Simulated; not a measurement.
# CuB5: what a guessed cell relaxes into, part 2 of 2

Where does this trial cell of CuB5 go when cell and atoms are let free?

DFT PBE, scalar-relativistic, plane waves, PAW. The steps go on from the part before.

### Step 4. Full relaxation

The end of the coarse run is made exact in the group found at a tolerance of 0.06 Å and reduced to its primitive cell.

input.yaml reads:

```yaml
crystal:
  lattice:
    - [0.0, 2.7855090627, 2.7855090627]
    - [2.7855090627, 0.0, 2.7855090627]
    - [2.7855090627, 2.7855090627, 0.0]
  atoms:
    - { symbol: Cu, position: [0.0, 0.0, 0.0] }
    - { symbol: B, position: [0.1371799647, 0.6209400118, 0.6209400118] }
    - { symbol: B, position: [0.6209400118, 0.1371799647, 0.6209400118] }
    - { symbol: B, position: [0.25, 0.25, 0.25] }
    - { symbol: B, position: [0.6209400118, 0.6209400118, 0.1371799647] }
    - { symbol: B, position: [0.6209400118, 0.6209400118, 0.6209400118] }
basis:
  ecutwfc: 420
kpoints:
  mp_grid: { grid: [12, 12, 12] }
hamiltonian:
  xc: pbe
scf:
  occupations: { method: gaussian, width: 0.1 }
output:
  forces: true
  stress: true
  eigenvalues: true
  write_density: true
  write_potential: true
  elf: true
  volumetric_format: npy
relax:
  adjacent_minimum: "off"
  f_tol: 0.01
  max_steps: 80
  cell: { stress_tol: 0.05 }
```

On the command line:

```sh
$ dft run input.yaml --threads 1 --pin off --max-ram 2048MiB --backend cpu --events-out ev --progress --plain --runs-dir out
```

Standard output:

```text
Warning: RAYON_NUM_THREADS=1 ignored (pool sized by the plan → 1); use --threads N
Engine: dft, aarch64-unknown-linux-gnu
Pseudopotentials: kind: paw
Pseudopotential: Cu, paw, valence charge 19, recommended cutoff 420 eV (normal), Cu.paw
Pseudopotential: B, paw, valence charge 3, recommended cutoff 420 eV (normal), B.paw
Functional definition: PBE
  parameter kappa = 0.804
  parameter beta = 0.06672455060314922
  exchange = pbe_x(kappa = kappa, mu = beta*pi^2/3)
  correlation = pbe_c(beta = beta)
Crystal: 6 atoms, lattice volume = 43.226 Å³
Basis set: ecut = 420 eV, 869 PW (Γ), exchange–correlation on 54×54×54 points (8 copies of the dense FFT grid, shifted against one another)
Bands: 23, of which v1, the nominal top of the filled ones, is band 17 counted from 1 (16 counted from 0)
Symmetry: 24 space group operations
Space group: F-43m (ITA 216), of the structure as read, at distance tolerance 3.5e-5 Å
k-points: 72 of 1728 (time reversal used)
Non-local potential: Cu, projectors of the file, l = 0: 3, l = 1: 2, l = 2: 3, l = 3: 1
Non-local potential: B, projectors of the file, l = 0: 2, l = 1: 2, l = 2: 1
PAW form: soft (Blöchl's): semilocal exchange-correlation on the pseudo side does not see the compensation charge
PAW one-centre angular grid: Cu, 590 points (default); XC on 64 Gauss nodes
PAW one-centre angular grid: B, 110 points (default); XC on 64 Gauss nodes
Initial density: superposition of atomic densities (neutral atoms: chi_scale 0, normalization atom), corrected by the library's trained network
Initial wavefunctions: pseudopotential atomic-orbital guess
Functional: x = pbe(κ = 0.804, μ = 0.2195149727645171), c = pbe(β = 0.06672455060314922)
SCF iter   1: F=—  HF=-7396.356601 eV  |F-HF|=—  |Δ(HF+E_count)|=         —  Δρ=1.86e-2  dr2=9.16e-2  ethr=1.77e-3  ⟨swp⟩=5.8  Hψ=6886  notcnv=0
preconditioner: auto → Kerker (q_TF=auto, 2.621 Å⁻¹)  [metal: Δε(μ)=0.040 eV  Ē_g=9.493 eV  σ=0.100 eV  W_gap=0.22  n_scr=14 (ndim 8)  ℏωp=28.8 eV  f_vac=0.000  D(μ)=0.94/eV (n_scr^D=8)]
SCF iter   2: F=—  HF=-7396.345538 eV  |F-HF|=—  |Δ(HF+E_count)|=   1.11e-2  Δρ=3.88e-3  dr2=5.49e-3  ethr=2.70e-4  ⟨swp⟩=2.1  Hψ=3029  notcnv=0  defer=22
SCF iter   3: F=—  HF=-7396.344118 eV  |F-HF|=—  |Δ(HF+E_count)|=   1.42e-3  Δρ=3.12e-3  dr2=3.28e-3  ethr=1.61e-5  ⟨swp⟩=2.1  Hψ=2385  notcnv=0  defer=22
SCF iter   4: F=—  HF=-7396.343421 eV  |F-HF|=—  |Δ(HF+E_count)|=   6.97e-4  Δρ=3.04e-4  dr2=2.52e-5  ethr=9.64e-6  ⟨swp⟩=2.2  Hψ=2411  notcnv=0  defer=22
SCF iter   5: F=—  HF=-7396.343459 eV  |F-HF|=—  |Δ(HF+E_count)|=   3.80e-5  Δρ=1.42e-4  dr2=8.58e-6  ethr=7.41e-8  ⟨swp⟩=2.0  Hψ=2800  notcnv=0  defer=22
SCF iter   6: F=—  HF=-7396.343459 eV  |F-HF|=—  |Δ(HF+E_count)|=   4.35e-7  Δρ=2.68e-5  dr2=3.14e-7  ethr=2.52e-8  ⟨swp⟩=2.4  Hψ=2442  notcnv=0  defer=22
SCF iter   7: F=-7396.343459 eV  HF=-7396.343459 eV  |F-HF|=3.62e-9  |Δ(HF+E_count)|=   3.75e-8  Δρ=3.78e-6  dr2=5.65e-9  ethr=2.94e-10  ⟨swp⟩=9.8  Hψ=9477  notcnv=0
SCF 1 converged in 7 iterations: F = -7396.343459 eV  dr2 = 5.65e-9
relax step   1: F+E_penalty+E_count = -7396.34345884 eV  Δ(F+E_penalty+E_count) = +0.000e0 eV  max|allowed force component| = 1.967e-2 eV/Å  Δτ_max = 0.0000 Å  P = +1.110 GPa  Ω = 43.226 Å³  (7 SCF iters, dr2 threshold 1.00e-7 eV, accepted)
Crystal: 6 atoms, lattice volume = 43.339 Å³
Initial density: handed on by an earlier stage of this run
Initial wavefunctions: those handed on with the density
iter 1 solved again at ethr=1.84e-6 eV; its pass at ethr=3.10e-3 eV (dr2=6.27e-4 eV) is discarded
SCF iter   1: F=—  HF=-7396.343991 eV  |F-HF|=—  |Δ(HF+E_count)|=         —  Δρ=1.20e-3  dr2=6.25e-4  ethr=1.84e-6  ⟨swp⟩=1.0  Hψ=7147  notcnv=0
preconditioner: auto → Kerker (q_TF=auto, 2.620 Å⁻¹)  [metal: Δε(μ)=0.018 eV  Ē_g=9.417 eV  σ=0.100 eV  W_gap=0.10  n_scr=14 (ndim 8)  ℏωp=28.8 eV  f_vac=0.000  D(μ)=0.98/eV (n_scr^D=8)]
SCF iter   2: F=—  HF=-7396.343913 eV  |F-HF|=—  |Δ(HF+E_count)|=   7.79e-5  Δρ=3.13e-4  dr2=8.70e-5  ethr=1.84e-6  ⟨swp⟩=1.0  Hψ=1657  notcnv=0
SCF iter   3: F=—  HF=-7396.343894 eV  |F-HF|=—  |Δ(HF+E_count)|=   1.84e-5  Δρ=2.10e-4  dr2=3.19e-5  ethr=2.56e-7  ⟨swp⟩=2.0  Hψ=2414  notcnv=0
SCF iter   4: F=—  HF=-7396.343889 eV  |F-HF|=—  |Δ(HF+E_count)|=   5.60e-6  Δρ=5.11e-5  dr2=8.27e-7  ethr=9.39e-8  ⟨swp⟩=2.0  Hψ=2451  notcnv=0
iter 5 did not close the SCF: its close was put off for the readings that it lacked (scf_convergence_deferred on its scf_iter line)
SCF iter   5: F=-7396.343889 eV  HF=-7396.343889 eV  |F-HF|=1.75e-8  |Δ(HF+E_count)|=   1.10e-7  Δρ=7.12e-6  dr2=2.38e-8  ethr=2.43e-9  ⟨swp⟩=2.8  Hψ=2939  notcnv=0
SCF iter   6: F=-7396.343889 eV  HF=-7396.343889 eV  |F-HF|=7.14e-10  |Δ(HF+E_count)|=   3.33e-8  Δρ=1.78e-6  dr2=1.71e-9  ethr=7.01e-11  ⟨swp⟩=5.0  Hψ=8416  notcnv=0
SCF 2 converged in 6 iterations: F = -7396.343889 eV  dr2 = 1.71e-9
relax step   2: F+E_penalty+E_count = -7396.34388891 eV  Δ(F+E_penalty+E_count) = -4.301e-4 eV  max|allowed force component| = 1.580e-2 eV/Å  Δτ_max = 0.0003 Å  P = +0.561 GPa  Ω = 43.339 Å³  energy of the carried Pulay correction = -1.917e-4 eV  (6 SCF iters, dr2 threshold 6.00e-7 eV, accepted)
Crystal: 6 atoms, lattice volume = 43.456 Å³
iter 1 solved again at ethr=2.33e-6 eV; its pass at ethr=3.10e-3 eV (dr2=7.92e-4 eV) is discarded
SCF iter   1: F=—  HF=-7396.344121 eV  |F-HF|=—  |Δ(HF+E_count)|=         —  Δρ=1.31e-3  dr2=7.89e-4  ethr=2.33e-6  ⟨swp⟩=1.0  Hψ=7149  notcnv=0
preconditioner: auto → Kerker (q_TF=auto, 2.619 Å⁻¹)  [metal: Δε(μ)=0.022 eV  Ē_g=9.396 eV  σ=0.100 eV  W_gap=0.12  n_scr=14 (ndim 8)  ℏωp=28.7 eV  f_vac=0.000  D(μ)=0.97/eV (n_scr^D=8)]
SCF iter   2: F=—  HF=-7396.344016 eV  |F-HF|=—  |Δ(HF+E_count)|=   1.05e-4  Δρ=3.77e-4  dr2=1.29e-4  ethr=2.32e-6  ⟨swp⟩=1.0  Hψ=1657  notcnv=0
SCF iter   3: F=—  HF=-7396.343979 eV  |F-HF|=—  |Δ(HF+E_count)|=   3.71e-5  Δρ=2.49e-4  dr2=4.25e-5  ethr=3.79e-7  ⟨swp⟩=2.0  Hψ=2505  notcnv=0
SCF iter   4: F=—  HF=-7396.343971 eV  |F-HF|=—  |Δ(HF+E_count)|=   7.79e-6  Δρ=5.63e-5  dr2=9.43e-7  ethr=1.25e-7  ⟨swp⟩=2.3  Hψ=2498  notcnv=0
iter 5 did not close the SCF: its close was put off for the readings that it lacked (scf_convergence_deferred on its scf_iter line)
SCF iter   5: F=-7396.343971 eV  HF=-7396.343971 eV  |F-HF|=2.17e-8  |Δ(HF+E_count)|=   1.11e-7  Δρ=7.19e-6  dr2=2.22e-8  ethr=2.77e-9  ⟨swp⟩=2.8  Hψ=2988  notcnv=0
SCF iter   6: F=-7396.343971 eV  HF=-7396.343971 eV  |F-HF|=9.03e-10  |Δ(HF+E_count)|=   4.82e-8  Δρ=2.25e-6  dr2=2.69e-9  ethr=6.53e-11  ⟨swp⟩=5.0  Hψ=8485  notcnv=0
SCF 3 converged in 6 iterations: F = -7396.343971 eV  dr2 = 2.69e-9
relax step   3: F+E_penalty+E_count = -7396.34397125 eV  Δ(F+E_penalty+E_count) = -8.234e-5 eV  max|allowed force component| = 7.509e-3 eV/Å  Δτ_max = 0.0010 Å  P = -0.015 GPa  Ω = 43.456 Å³  energy of the carried Pulay correction = -3.892e-4 eV  (6 SCF iters, dr2 threshold 6.00e-7 eV, accepted)
Initial wavefunctions: pseudopotential atomic-orbital guess (no wavefunctions were taken with the density)
iter 1 solved again at ethr=2.92e-8 eV; its pass at ethr=3.10e-3 eV (dr2=9.94e-6 eV) is discarded
SCF iter   1: F=—  HF=-7396.344381 eV  |F-HF|=—  |Δ(HF+E_count)|=         —  Δρ=2.90e-4  dr2=7.64e-7  ethr=2.92e-8  ⟨swp⟩=3.1  Hψ=11168  notcnv=0
preconditioner: auto → Kerker (q_TF=auto, 2.619 Å⁻¹)  [metal: Δε(μ)=0.020 eV  Ē_g=9.390 eV  σ=0.100 eV  W_gap=0.11  n_scr=14 (ndim 8)  ℏωp=28.7 eV  f_vac=0.000  D(μ)=0.97/eV (n_scr^D=8)]
SCF iter   2: F=—  HF=-7396.344417 eV  |F-HF|=—  |Δ(HF+E_count)|=   3.59e-5  Δρ=1.47e-4  dr2=2.26e-7  ethr=2.25e-9  ⟨swp⟩=1.0  Hψ=1656  notcnv=0
SCF iter   3: F=—  HF=-7396.344430 eV  |F-HF|=—  |Δ(HF+E_count)|=   1.22e-5  Δρ=8.94e-6  dr2=1.08e-8  ethr=6.66e-10  ⟨swp⟩=1.0  Hψ=1656  notcnv=0
SCF iter   4: F=—  HF=-7396.344430 eV  |F-HF|=—  |Δ(HF+E_count)|=   9.00e-9  Δρ=1.29e-6  dr2=8.18e-10  ethr=3.17e-11  ⟨swp⟩=2.0  Hψ=2885  notcnv=0
SCF iter   5: F=—  HF=-7396.344430 eV  |F-HF|=—  |Δ(HF+E_count)|=  3.09e-10  Δρ=5.24e-7  dr2=3.61e-11  ethr=2.41e-12  ⟨swp⟩=2.1  Hψ=2112  notcnv=0
SCF iter   6: F=-7396.344430 eV  HF=-7396.344430 eV  |F-HF|=9.09e-13  |Δ(HF+E_count)|=  9.00e-11  Δρ=6.55e-8  dr2=1.80e-12  ethr=1.00e-12  ⟨swp⟩=5.1  Hψ=5918  notcnv=0
SCF 4 converged in 6 iterations: F = -7396.344430 eV  dr2 = 1.80e-12
relax step   4: F+E_penalty+E_count = -7396.34442965 eV  Δ(F+E_penalty+E_count) = -4.584e-4 eV  max|allowed force component| = 7.433e-3 eV/Å  Δτ_max = 0.0000 Å  P = -0.009 GPa  Ω = 43.456 Å³  stress off target by 9.43e-3 GPa  SCF on the basis re-selected at this cell (its energy is not comparable with the rows above)  (6 SCF iters)
basis re-selected at this cell: Δ(F+E_penalty+E_count) = -4.584e-4 eV, ΔP = +0.005 GPa vs the last step (what re-selecting the basis moved, of the pressure what is left beyond the Pulay correction that the steps carried, after the strain that the cell walked since its last selection, with what the two solves' SCF thresholds leave and, on support functions, any second-order correction that the steps lacked; it is no measure of the basis error at this ecutwfc). This SCF's stress stands 9.43e-3 GPa from its target on what of the cell is left free (relax.cell.stress_tol is 5.00e-2 GPa) and its largest allowed force component is 7.43e-3 eV/Å (relax.f_tol is 1.00e-2 eV/Å): within both
SCF converged after 6 iterations
Free energy (F): -7396.344430 eV
Harris-Foulkes:  -7396.344430 eV  (|F-HF|=9.09e-13)
Internal energy: -7396.339557 eV  (E = F + TS)
E sigma→0 (E₀):  -7396.341993 eV
Entropy (-TS):   -0.004873 eV (-0.812 meV/atom)
Fermi energy:    14.683605 eV
--- Per-component energies (eV) ---
  E_band       = -323.557631
  E_kinetic    = 529.657501
  E_local      = -5266.639349  (includes V_loc(G=0)·N_el)
  E_nonlocal   = 450.575229
  E_hartree    = 2364.825267
  E_xc         = -248.634233
  E_vxc        = -304.607488  (∫ρ·V_xc dr)
  E_paw        = -2053.851145  (= ΣΔE_a)
  E_vpaw       = -462.194236  (= ΣTr[D̂ρ^β])
  E_aug_tail   = 0.000265  (compensation charges beyond the density's cutoff)
  E_ewald      = -3172.273092
  E_smearing   = -0.004873  (= −TS)
  E_closure    = -0.000000  (closes the sum)
  Σ components = -7396.344430   (vs F -7396.344430, Δ=0.00e0)
--- Forces (eV/Å), atoms counted from 1 ---
  atom   1  Cu    -0.00000000    -0.00000000     0.00000000
  atom   2  B      0.00743321    -0.00743321    -0.00743321
  atom   3  B     -0.00743321     0.00743321    -0.00743321
  atom   4  B      0.00000000     0.00000000     0.00000000
  atom   5  B     -0.00743321    -0.00743321     0.00743321
  atom   6  B      0.00743321     0.00743321     0.00743321
  max |Σ_I F_I| component: 3.03e-16 eV/Å
--- Stress (GPa, compression-positive) ---
       -0.009427      -0.000000      -0.000000
       -0.000000      -0.009427       0.000000
       -0.000000      -0.000000      -0.009427
  P = ⅓ Tr σ = -0.0094 GPa (-0.094 kbar)
--- Band table (eV; the first three rows and the last of 72) ---
  k-point 0: bands = ["-99.5225", "-56.9066", "-56.9066", "-56.9066", "-2.2739", "5.7559", "7.2837", "7.2837", "7.2837", "8.9360", "8.9360", "10.4770", "10.4770", "10.4770", "11.5323", "13.4655", "13.4655", "13.4655", "14.7624", "14.7624", "15.9179", "15.9179", "15.9179"]
  k-point 1: bands = ["-99.5225", "-56.9067", "-56.9066", "-56.9066", "-2.1925", "5.5951", "6.9626", "7.2799", "7.2799", "8.8846", "8.8846", "10.4272", "10.5483", "10.5483", "11.8026", "13.4873", "13.4873", "13.7908", "14.2584", "14.2584", "15.8951", "16.6209", "16.6209"]
  k-point 2: bands = ["-99.5225", "-56.9067", "-56.9067", "-56.9067", "-1.9496", "4.9868", "6.4649", "7.2655", "7.2655", "8.7932", "8.7932", "10.3723", "10.6613", "10.6613", "12.1217", "13.2091", "13.2091", "14.0711", "14.0711", "14.8595", "15.8728", "17.7659", "17.7659"]
  k-point 71: bands = ["-99.5225", "-56.9068", "-56.9068", "-56.9068", "1.2901", "2.1793", "3.1789", "4.1662", "8.4575", "9.3063", "9.3860", "9.6271", "10.1428", "10.3518", "11.4031", "13.5681", "13.8852", "17.1419", "17.5055", "18.0333", "18.8355", "19.3052", "20.9322"]
--- Relaxed structure (3 steps of the walk, 3 accepted, 1 SCFs on fresh bases) ---
  F+E_penalty+E_count = -7396.34442965 eV   max|allowed force component| = 7.433e-3 eV/Å   (the final SCF, on the basis selected at the relaxed cell)
  cell:  # Å, volume = 43.4556 Å³
    - [3.7450984441782586e-33, 2.7904342426694675, 2.7904342426694675]
    - [2.7904342426694675, 3.3119918213821284e-34, 2.7904342426694675]
    - [2.7904342426694675, 2.7904342426694675, -3.719621584013781e-33]
  atoms:
    - { symbol: Cu, position: [-3.2435787860220695e-21, -1.1352525751076966e-20, 1.7839683323121124e-20] }
    - { symbol: B, position: [0.1367805039815203, 0.6210731653394934, 0.6210731653394934] }
    - { symbol: B, position: [0.6210731653394934, 0.1367805039815203, 0.6210731653394934] }
    - { symbol: B, position: [0.25, 0.25, 0.25] }
    - { symbol: B, position: [0.6210731653394934, 0.6210731653394934, 0.1367805039815203] }
    - { symbol: B, position: [0.6210731653394934, 0.6210731653394934, 0.6210731653394934] }
```

It took 27 s on 1 thread of Arm Neoverse V2, shared host; peak memory 0.38 GiB.

Step by step:

```
step  E - E(step 1) (eV/cell)  largest force component (eV/Å)  pressure (GPa)  volume (Å³)
   1                   0.0000                          0.0197            1.11        43.23
   2                  -0.0004                          0.0158            0.56        43.34
   3                  -0.0005                          0.0075           -0.01        43.46
   4                  -0.0010                          0.0074           -0.01        43.46
```

Step 1 is the start. Step 4 repeats the geometry before it on a plane-wave basis chosen anew for that cell, so its energy need not be comparable with the rows above.

Lengths and angles in the start's conventional setting:

|  | before | after | change |
| --- | --- | --- | --- |
| a (Å) | 5.571 | 5.581 | +0.2 % |
| b (Å) | 5.571 | 5.581 | +0.2 % |
| c (Å) | 5.571 | 5.581 | +0.2 % |
| volume (Å³/atom) | 7.20 | 7.24 | +0.5 % |
| shortest distance (Å) | 1.906 | 1.911 | +0.3 % |
| space group (0.01 Å) | F-43m | F-43m | same |

The run keeps the 24 symmetry operations of the start, so it could not have lowered the symmetry.

Axes a, b and c in the maps are those of this run's conventional cell (a, b, c = 5.581, 5.581, 5.581 Å).

Density in a lattice plane of the grid's cell (edges 5.58 and 5.58 Å, at 0.121 of the third edge), which holds B.

Ten even steps from '0' (0.28 e/Å³) to '9' (2.88 e/Å³):
```
642000000000111111000024
110000000000110001000001
000000000000110001000000
000000000000011111000000
000000000000000000000000
000000000000000000011111
100000000000000000010001
100000000001110000010001
100000000024642000011111
111100000037973000000111
111111000024642000000000
110001000001110000000000
110001000000000000000000
011111000000000000000000
000000000000000000000000
000000011111000000000000
000000010001100000000000
110000010001100000000001
642000011111100000000024
973000000111111100000037
```
Columns run along the first of these edges and rows up along the second, over one cell in 24 and 20 even steps from the bottom left corner. Atoms in the plane (fractional): B at (0.12, 0.38), B at (0.62, 0.88), B at (0.38, 0.12), B at (0.88, 0.62).

ELF in the same plane.

Values, 12 rows by 12 columns:
```
0.17 0.16 0.24 0.38 0.40 0.46 0.61 0.14 0.17 0.60 0.30 0.16
0.20 0.24 0.46 0.56 0.47 0.40 0.57 0.17 0.21 0.62 0.45 0.30
0.47 0.38 0.56 0.61 0.56 0.38 0.47 0.60 0.62 0.63 0.62 0.60
0.57 0.40 0.47 0.56 0.46 0.24 0.20 0.30 0.45 0.62 0.21 0.17
0.61 0.46 0.40 0.38 0.24 0.16 0.17 0.16 0.30 0.60 0.17 0.14
0.69 0.61 0.57 0.47 0.20 0.17 0.23 0.17 0.20 0.47 0.57 0.61
0.61 0.14 0.17 0.60 0.30 0.16 0.17 0.16 0.24 0.38 0.40 0.46
0.57 0.17 0.21 0.62 0.45 0.30 0.20 0.24 0.46 0.56 0.47 0.40
0.47 0.60 0.62 0.63 0.62 0.60 0.47 0.38 0.56 0.61 0.56 0.38
0.20 0.30 0.45 0.62 0.21 0.17 0.57 0.40 0.47 0.56 0.46 0.24
0.17 0.16 0.30 0.60 0.17 0.14 0.61 0.46 0.40 0.38 0.24 0.16
0.23 0.17 0.20 0.47 0.57 0.61 0.69 0.61 0.57 0.47 0.20 0.17
```
Columns run along the first of these edges and rows up along the second, over one cell in 12 and 12 even steps from the bottom left corner. Atoms in the plane (fractional): B at (0.12, 0.38), B at (0.62, 0.88), B at (0.38, 0.12), B at (0.88, 0.62).

Both are smooth fields of the valence electrons: close to the nuclei they are not physical.

Maxima of ELF outside the ion cores: 0.71 on the B–B line, 1.0 Å from B; 0.64 in the shell around B, 0.7 Å from B.

### Step 5. What came out

The summary covers parts 1 to 2. Changes of volume or cell count from the first structure of part 1.

| quantity | value |
| --- | --- |
| symmetry at the end (tolerance 0.05 Å) | space group F-43m (No. 216) |
| conventional cell | a = 5.581 Å, b = 5.581 Å, c = 5.581 Å, α = 90.00°, β = 90.00°, γ = 90.00° |
| volume | 7.24 Å³/atom |
| energy over the elements | +1.40 eV/atom |
| gap on the mesh | none (metal) |

What this shows: The space group F-43m (No. 216) is kept, and the volume per atom shrinks by 10.2 % from the first guess. With a positive formation energy it can't be a ground state. No finished test with a distortion of lower symmetry is shown, so the end may be a saddle point.
